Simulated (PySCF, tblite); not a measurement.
**Si(SMe)4: infrared bands and NMR shifts**

Aim: predict the infrared bands and NMR shifts of Si(SMe)4 (`CS[Si](SC)(SC)SC`).

The runs use tblite 0.8.0 and PySCF 2.14.0, with density-fitted response routines of our own; the level of theory stands in each step. All values are computed, except where a source is named. Atoms are numbered from 0 throughout.

### Step 1. The molecule as given

21 atoms, charge 0, multiplicity 1; geometry from: GFN2-xTB.

Bonds of the start (Å): C0–S1 1.82, S1–Si2 2.16, Si2–S3 2.16, S3–C4 1.82, Si2–S5 2.16, S5–C6 1.82, Si2–S7 2.16, S7–C8 1.82, C0–H9 1.08, C0–H10 1.09, C0–H11 1.09, C4–H12 1.09, C4–H13 1.08, C4–H14 1.09, C6–H15 1.08, C6–H16 1.08, C6–H17 1.09, C8–H18 1.08, C8–H19 1.09, C8–H20 1.08.

### Step 2. Vibrational analysis with GFN2-xTB

What the job is given:

```
{"job": {"kind": "ir", "xc": "GFN2-xTB", "basis": "xTB"}, "charge": 0, "multiplicity": 1}
C     -1.938164     0.616928     2.240251
S     -0.852620    -0.775377     1.807027
Si     0.000799    -0.001933    -0.014864
S     -1.478344     0.153343    -1.574413
C     -1.862196    -1.610810    -1.787631
S      0.786750     1.965289     0.382653
C      1.269941     2.436527    -1.305269
S      1.544304    -1.357580    -0.666430
C      2.528825    -1.436766     0.860259
H     -2.461375     0.327320     3.145269
H     -2.644228     0.789927     1.433940
H     -1.332589     1.499866     2.417449
H     -2.195924    -2.025461    -0.841618
H     -2.655475    -1.666198    -2.525194
H     -0.977034    -2.128029    -2.143118
H      1.712492     3.424205    -1.233622
H      0.386201     2.461017    -1.934222
H      1.994616     1.724106    -1.686807
H      1.919581    -1.852453     1.655945
H      2.873817    -0.440987     1.120185
H      3.371701    -2.085990     0.649739
```

**Question.** This job is followed by: GIAO PBE0/pcSseg-1 NMR shielding, non-relativistic, gas phase. Predict these results of the whole session: strongest single infrared mode (GFN2-xTB); zero-point energy (GFN2-xTB); 13C shifts against TMS (PBE0/pcSseg-1, means over atoms taken as alike); 1H shifts against TMS (PBE0/pcSseg-1, means over atoms taken as alike); 33S shifts against CS2 (PBE0/pcSseg-1, means over atoms taken as alike); 29Si shifts against TMS (PBE0/pcSseg-1).

As calculated:

```
                                                               quantity                 value
                              strongest single infrared mode (GFN2-xTB)  546 cm⁻¹, 122 km/mol
                                           zero-point energy (GFN2-xTB)         97.3 kcal/mol
13C shifts against TMS (PBE0/pcSseg-1, means over atoms taken as alike)              14.4 ppm
 1H shifts against TMS (PBE0/pcSseg-1, means over atoms taken as alike)              2.18 ppm
33S shifts against CS2 (PBE0/pcSseg-1, means over atoms taken as alike)              -145 ppm
                                29Si shifts against TMS (PBE0/pcSseg-1)              66.4 ppm
                               measured, and computed on the same scale  Si2 δ 38.6, 66.4 ppm
```

**Reading.** All 57 modes are real, so the xTB geometry is a minimum. Unscaled tight-binding wavenumbers are off by several per cent, some by more. Its intensities can rank the bands wrongly. At PBE0/pcSseg-1: The largest span, 231 ppm, is at S1, S3, S5, S7, where the paramagnetic term is -412 ppm. The one measured 29Si shift is missed by +27.8 ppm (computed less measured, unscaled). Vibration, temperature and solvent are missing from the calculation, and it holds one conformer, so part of the miss against the measured shifts is not the functional's.

**Sources of the measured values.**

From U. Herzog, Habilitationsschrift, TU Bergakademie Freiberg, 2002/2003, for a solution: 29Si shift of Si2 against TMS 38.59 ppm.

One of the runs behind this, the PBE0/pcSseg-1 NMR shielding run (21 atoms in its input), took 66 s of wall time on one thread (processor not recorded).
